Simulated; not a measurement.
**Cu⁺ in [Ar] 3d10: an all-electron calculation**

What are the levels of the copper ion Cu+, how large are its shells, and how does its energy divide?

Program: a radial shooting solver on a logarithmic mesh, Libxc functionals. Level of theory: scalar-relativistic Kohn-Sham, LDA (Slater exchange, Perdew-Zunger correlation), spin-polarised, spherical densities, point nucleus. These are calculated values, not measurements, unless marked.

## 1. What is computed

* element: copper (Z = 29)
* charge: +1
* electrons: 28
* configuration: [Ar] 3d10

Outer shells as boxes (Hund's rule):

Cu⁺
```
[Ar] core
3d [↑↓][↑↓][↑↓][↑↓][↑↓]
```

## 2. The run

The run's settings:

```text
Z 29
configuration [Ar] 3d10 4s0 4p0
relativity scalar-relativistic
functional lda,pz
spin polarised
nucleus point
c 137.035999084
```

Q: Predict the outcome of this run.

**Answer**, as computed:

```
                        quantity                   value
                    total energy     -1651.94930 hartree
exchange-correlation share of it                  3.92 %
                            −T/E                  1.0145
          highest occupied level          3d, -14.007 eV
    most extended occupied level  3d up, <r> = 1.01 bohr
 radius at density 0.001 e/bohr³               3.31 bohr
    maxima of the radial density                       3
         ionisation energy, NIST        20.292 (exp.) eV
```

3 principal shells are occupied and 3 maxima appear in the radial density. Relativity lifts −T/E to 1.014. The top level binds by 14.007 eV, 69 % of the NIST ionisation energy of 20.292 eV; the potential of a semilocal functional falls off too fast, so its top eigenvalue is too shallow. 

**Sources of the measured values.**

From NIST: ionisation energy of Cu⁺ 20.2924 eV.

The run behind this took 0.24 s on one thread (processor not recorded).
